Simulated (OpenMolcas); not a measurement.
# Pa³⁺ among point charges: CASSCF and CASPT2 levels and susceptibility, part 2 of 2

How does a field of 8 point charges split the states of Pa³⁺, and what χT follows?

OpenMolcas 26.06; ANO-RCC-VDZP, DKH2, active space 2 electrons in 7 orbitals (5f), orbitals: highest spin of each parity. Surroundings: 8 point charges of -1 e arranged as a hexagonal bipyramid (D6h), 2.8 Å from the ion, with the axial distance 2.464 Å. Earlier steps stand in the parts before.

## (6) CASPT2: IPEA 0.25, imaginary shift 0.1 (closed shells correlated: 6s 6p)

Contents of a.inp:

```
>>> COPY JOB001 $Project.JobIph
&CASPT2
Multistate=21 1 2 3 4 5 6 7 8 9 10 11 12 13 14 15 16 17 18 19 20 21
NoMult
Frozen=20 19
IPEA=0.25
Imaginary=0.1
MaxIter=60
WThr=0.0 0.3 0.05
PrWF=0.5
NoMix
>>> COPY JOB002 $Project.JobIph
&CASPT2
Multistate=28 1 2 3 4 5 6 7 8 9 10 11 12 13 14 15 16 17 18 19 20 21 22
23 24 25 26 27 28
NoMult
Frozen=20 19
IPEA=0.25
Imaginary=0.1
MaxIter=60
WThr=0.0 0.3 0.05
PrWF=0.5
NoMix
```

Standard output:

```text
Orbital specifications:
      -----------------------

      Symmetry species                           1   2
                                                ag  au
      Frozen orbitals                           20  19
      Inactive orbitals                          1   3
      Active orbitals                            0   7
      Secondary orbitals                        21  13
      Deleted orbitals                           0   0
      Number of basis functions                 42  42
Type of calculation                        SS-CASPT2
      Fock operator                              state-specific
      IPEA shift                                 0.25
      Real shift                                 0.00
      Imaginary shift                            0.10
      The input orbitals will be transformed to quasi-canonical
Reference energy:      -27181.1901686287
      E2 (Non-variational):      -0.1954433466
      Shift correction:          -0.0002764722
      E2 (Variational):          -0.1957198188
      Total energy:          -27181.3858884475
      Residual norm:              0.0000005347
      Reference weight:           0.93862
      Contributions to the CASPT2 correlation energy
      Active & Virtual Only:         -0.0043632516
      One Inactive Excited:          -0.0706626369
      Two Inactive Excited:          -0.1204174581
Reference energy:      -27181.1892008594
      E2 (Non-variational):      -0.1955333411
      Shift correction:          -0.0002629800
      E2 (Variational):          -0.1957963211
      Total energy:          -27181.3849971805
      Residual norm:              0.0000007073
      Reference weight:           0.93850
      Contributions to the CASPT2 correlation energy
      Active & Virtual Only:         -0.0044255423
      One Inactive Excited:          -0.0706890331
      Two Inactive Excited:          -0.1204187656
::    CASPT2 Root  1     Total energy: -27181.38588845
::    CASPT2 Root  2     Total energy: -27181.38499718
::    CASPT2 Root  3     Total energy: -27181.38491793
::    CASPT2 Root  4     Total energy: -27181.38415092
::    CASPT2 Root  5     Total energy: -27181.38400307
::    CASPT2 Root  6     Total energy: -27181.38221770
::    CASPT2 Root  7     Total energy: -27181.38224167
::    CASPT2 Root  8     Total energy: -27181.38215756
::    CASPT2 Root  9     Total energy: -27181.38135091
::    CASPT2 Root 10     Total energy: -27181.38003054
::    CASPT2 Root 11     Total energy: -27181.38002583
::    CASPT2 Root 12     Total energy: -27181.37109523
::    CASPT2 Root 13     Total energy: -27181.37010317
::    CASPT2 Root 14     Total energy: -27181.36800733
::    CASPT2 Root 15     Total energy: -27181.36810435
::    CASPT2 Root 16     Total energy: -27181.36914681
::    CASPT2 Root 17     Total energy: -27181.36924720
::    CASPT2 Root 18     Total energy: -27181.36919240
::    CASPT2 Root 19     Total energy: -27181.32052199
::    CASPT2 Root 20     Total energy: -27181.32052990
::    CASPT2 Root 21     Total energy: -27181.32009243
Orbital specifications:
      -----------------------

      Symmetry species                           1   2
                                                ag  au
      Frozen orbitals                           20  19
      Inactive orbitals                          1   3
      Active orbitals                            0   7
      Secondary orbitals                        21  13
      Deleted orbitals                           0   0
      Number of basis functions                 42  42
Type of calculation                        SS-CASPT2
      Fock operator                              state-specific
      IPEA shift                                 0.25
      Real shift                                 0.00
      Imaginary shift                            0.10
      The input orbitals will be transformed to quasi-canonical
Reference energy:      -27181.1668734100
      E2 (Non-variational):      -0.2000174352
      Shift correction:          -0.0010579877
      E2 (Variational):          -0.2010754228
      Total energy:          -27181.3679488329
      Residual norm:              0.0000006380
      Reference weight:           0.93118
      Contributions to the CASPT2 correlation energy
      Active & Virtual Only:         -0.0101238044
      One Inactive Excited:          -0.0694889140
      Two Inactive Excited:          -0.1204047168
Reference energy:      -27181.1667890328
      E2 (Non-variational):      -0.2011387690
      Shift correction:          -0.0014120649
      E2 (Variational):          -0.2025508339
      Total energy:          -27181.3693398667
      Residual norm:              0.0000009842
      Reference weight:           0.93095
      Contributions to the CASPT2 correlation energy
      Active & Virtual Only:         -0.0101323428
      One Inactive Excited:          -0.0705570125
      Two Inactive Excited:          -0.1204494137
::    CASPT2 Root  1     Total energy: -27181.36794883
::    CASPT2 Root  2     Total energy: -27181.36933987
::    CASPT2 Root  3     Total energy: -27181.36904992
::    CASPT2 Root  4     Total energy: -27181.36735473
::    CASPT2 Root  5     Total energy: -27181.36729653
::    CASPT2 Root  6     Total energy: -27181.36485395
::    CASPT2 Root  7     Total energy: -27181.36473841
::    CASPT2 Root  8     Total energy: -27181.36405276
::    CASPT2 Root  9     Total energy: -27181.36234794
::    CASPT2 Root 10     Total energy: -27181.34117153
::    CASPT2 Root 11     Total energy: -27181.34129640
::    CASPT2 Root 12     Total energy: -27181.33792424
::    CASPT2 Root 13     Total energy: -27181.33838977
::    CASPT2 Root 14     Total energy: -27181.33731515
::    CASPT2 Root 15     Total energy: -27181.32063287
::    CASPT2 Root 16     Total energy: -27181.32023408
::    CASPT2 Root 17     Total energy: -27181.31927016
::    CASPT2 Root 18     Total energy: -27181.31850060
::    CASPT2 Root 19     Total energy: -27181.31775331
::    CASPT2 Root 20     Total energy: -27181.31774358
::    CASPT2 Root 21     Total energy: -27181.31598939
::    CASPT2 Root 22     Total energy: -27181.31600688
::    CASPT2 Root 23     Total energy: -27181.31112637
::    CASPT2 Root 24     Total energy: -27181.31118584
::    CASPT2 Root 25     Total energy: -27181.31069641
::    CASPT2 Root 26     Total energy: -27181.30496910
::    CASPT2 Root 27     Total energy: -27181.30667924
::    CASPT2 Root 28     Total energy: -27181.22458572
```

This run took 13 s in all on 1 thread of Arm Neoverse V1, shared host.

SS-CASPT2: lowest energy less the reference's lowest, -0.1957 hartree; reference weights 0.861 to 0.939.

States without spin-orbit coupling:

```csv
state,degeneracy,E (cm-1),free-ion L (%)
triplet,1,0,H (99)
triplet,2,204,H (100)
triplet,2,398,H (100)
triplet,2,803,H (100)
triplet,1,819,H (95)
triplet,1,996,H (92)
triplet,2,1286,H (100)
triplet,1,3247,F (99)
triplet,1,3464,F (95)
triplet,2,3658,F (100)
singlet,2,3664,G (99)
triplet,1,3674,F (92)
triplet,2,3914,F (99)
singlet,1,3937,G (99)
singlet,2,4074,G (100)
singlet,2,4629,G (100)
singlet,1,4792,G (99)
singlet,1,5167,G (99)
singlet,2,9801,D (97)
singlet,2,10476,D (99)
singlet,1,10661,D (91)
triplet,2,14345,P (100)
singlet,2,14366,I (99)
triplet,1,14441,P (99)
```

With spin-orbit coupling:

```json
{"E (cm-1)": "0", "Degeneracy": "1", "2S+1": "3", "J": "3.99", "abs mJ (%)": "0 (100)", "g": ""}
{"E (cm-1)": "240", "Degeneracy": "2", "2S+1": "3", "J": "4.00", "abs mJ (%)": "4 (100)", "g": "0.00 0.00 6.49"}
{"E (cm-1)": "250", "Degeneracy": "2", "2S+1": "3", "J": "4.00", "abs mJ (%)": "1 (100)", "g": "0.00 0.00 1.79"}
{"E (cm-1)": "650", "Degeneracy": "2", "2S+1": "3", "J": "3.98", "abs mJ (%)": "2 (100)", "g": "0.00 0.00 3.32"}
{"E (cm-1)": "910", "Degeneracy": "1", "2S+1": "3", "J": "4.00", "abs mJ (%)": "3 (100)", "g": ""}
{"E (cm-1)": "1020", "Degeneracy": "1", "2S+1": "3", "J": "3.99", "abs mJ (%)": "3 (100)", "g": ""}
{"E (cm-1)": "4410", "Degeneracy": "2", "2S+1": "3", "J": "2.42", "abs mJ (%)": "2 (100)", "g": "0.00 0.00 2.93"}
{"E (cm-1)": "4490", "Degeneracy": "2", "2S+1": "3", "J": "2.25", "abs mJ (%)": "1 (99)", "g": "0.00 0.00 1.43"}
{"E (cm-1)": "4700", "Degeneracy": "1", "2S+1": "3", "J": "2.03", "abs mJ (%)": "0 (100)", "g": ""}
{"E (cm-1)": "5150", "Degeneracy": "1", "2S+1": "3", "J": "4.99", "abs mJ (%)": "0 (100)", "g": ""}
{"E (cm-1)": "5300", "Degeneracy": "2", "2S+1": "3", "J": "4.96", "abs mJ (%)": "1 (72)", "g": "0.00 0.00 1.28"}
{"E (cm-1)": "5420", "Degeneracy": "2", "2S+1": "3", "J": "4.92", "abs mJ (%)": "5 (71)", "g": "0.00 0.00 6.74"}
{"E (cm-1)": "5620", "Degeneracy": "2", "2S+1": "3", "J": "4.81", "abs mJ (%)": "2 (96)", "g": "0.00 0.00 3.64"}
{"E (cm-1)": "5780", "Degeneracy": "1", "2S+1": "3", "J": "4.97", "abs mJ (%)": "3 (100)", "g": ""}
{"E (cm-1)": "5890", "Degeneracy": "2", "2S+1": "3", "J": "4.95", "abs mJ (%)": "4 (96)", "g": "0.00 0.00 7.85"}
{"E (cm-1)": "5930", "Degeneracy": "1", "2S+1": "3", "J": "4.96", "abs mJ (%)": "3 (100)", "g": ""}
{"E (cm-1)": "8030", "Degeneracy": "2", "2S+1": "3", "J": "4.10", "abs mJ (%)": "4 (98)", "g": "0.00 0.00 8.36"}
{"E (cm-1)": "8110", "Degeneracy": "1", "2S+1": "3", "J": "4.06", "abs mJ (%)": "0 (100)", "g": ""}
{"E (cm-1)": "8120", "Degeneracy": "2", "2S+1": "3", "J": "3.64", "abs mJ (%)": "1 (100)", "g": "0.00 0.00 2.80"}
{"E (cm-1)": "8250", "Degeneracy": "1", "2S+1": "3", "J": "3.30", "abs mJ (%)": "3 (100)", "g": ""}
{"E (cm-1)": "8280", "Degeneracy": "1", "2S+1": "3", "J": "3.51", "abs mJ (%)": "3 (100)", "g": ""}
{"E (cm-1)": "8480", "Degeneracy": "2", "2S+1": "3", "J": "3.47", "abs mJ (%)": "1 (100)", "g": "0.00 0.00 1.37"}
{"E (cm-1)": "8560", "Degeneracy": "2", "2S+1": "3", "J": "3.40", "abs mJ (%)": "2 (99)", "g": "0.00 0.00 3.51"}
{"E (cm-1)": "8660", "Degeneracy": "2", "2S+1": "3", "J": "3.75", "abs mJ (%)": "2 (99)", "g": "0.00 0.00 4.87"}
```

Powder χT (cm³ K/mol): 0.02 at 2 K, 0.05 at 5 K, 0.09 at 10 K, 0.18 at 20 K, 0.46 at 50 K, 0.89 at 100 K, 1.17 at 150 K, 1.33 at 200 K, 1.42 at 250 K, 1.48 at 300 K.

## (7) The methods side by side

A. CASSCF
B. SS-CASPT2, IPEA 0.25, imaginary shift 0.1 (closed shells correlated: 6s 6p)

```csv
method,ground state,first state of that spin (cm-1),first gap with spin-orbit (cm-1),χT at 300 K
A,triplet,triplet 212.4,250.2,1.45
B,triplet,triplet 204.3,241.0,1.48
```

## (8) Outcome

This closing draws on all 2 parts.

```
                                            quantity                                                                        value
                                              method  SS-CASPT2, IPEA 0.25, imaginary shift 0.1 (closed shells correlated: 6s 6p)
                              spin-free ground state                                          triplet, 1-fold in its orbital part
first state of the same spin within the active space                                                          triplet at 204 cm⁻¹
                                        lowest level                                                                       1-fold
                                          next level                                                                   241.0 cm⁻¹
                                         χT at 300 K                                                               1.48 cm³ K/mol
                           effective moment at 300 K                                                                      3.44 μB
```

Cost by method:

```csv
method,time of its own steps,time with the reference
A. CASSCF,11 s,11 s
"B. SS-CASPT2, IPEA 0.25, imaginary shift 0.1, +6s 6p",13 s,25 s
```

Times are of one thread on a shared host.

The spin-free ground state (triplet) comes to 99 % from free-ion H terms and keeps the highest spin of the shell. The singlets rest on orbitals optimised for another spin in at least one step, which raises them against the optimised states. CASPT2 does not keep the components of a term degenerate, and the means are used. Point charges carry no covalency, so the field is a model and not that of real ligands.
